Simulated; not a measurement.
# IrRu: the effect of functional

The system is IrRu.

```
Ir Ru
1.0
     1.37458    0.79362    4.51258
    -1.37458    0.79362    4.51258
     0.00000   -1.58723    4.51258
Ir Ru
1 1
Direct
  0.00000 0.00000 0.00000
  0.50000 0.50000 0.50000
```

The cell comes from a database or a generator and needn't be the stable form of this composition.

The cell isn't the ideal one: volume scaled by 1.06.

Alike in all runs:

| Property | Result |
| --- | --- |
| Program | unnamed code |
| Task | single point |
| Potentials or basis | all-electron LAPW, scalar-relativistic |
| Cutoff | 274 eV (chosen from the basis error) |
| Basis error allowed | 0.001 eV/atom |
| k mesh | 11 × 11 × 11 |
| Occupations | fermi-dirac, width 0.05 eV |
| Spin | no spin polarisation |

Task: One run gave: pressure -23.1 GPa. Which functional did it use?
A. PBEsol
B. LDA
C. r2SCAN

Result: A.

```csv
functional,pressure (GPa)
LDA,-28.3
PBEsol,-23.1
r2SCAN,-19.4
```

Wall times with 2 atoms in the input: LDA single point, 88 s; PBEsol single point, 94 s; r2SCAN single point, 1.7 min. They ran on one thread of Intel Xeon at 2.7 GHz. Each time covers all that its run computed. The hosts were shared with other jobs. The program was a development build.
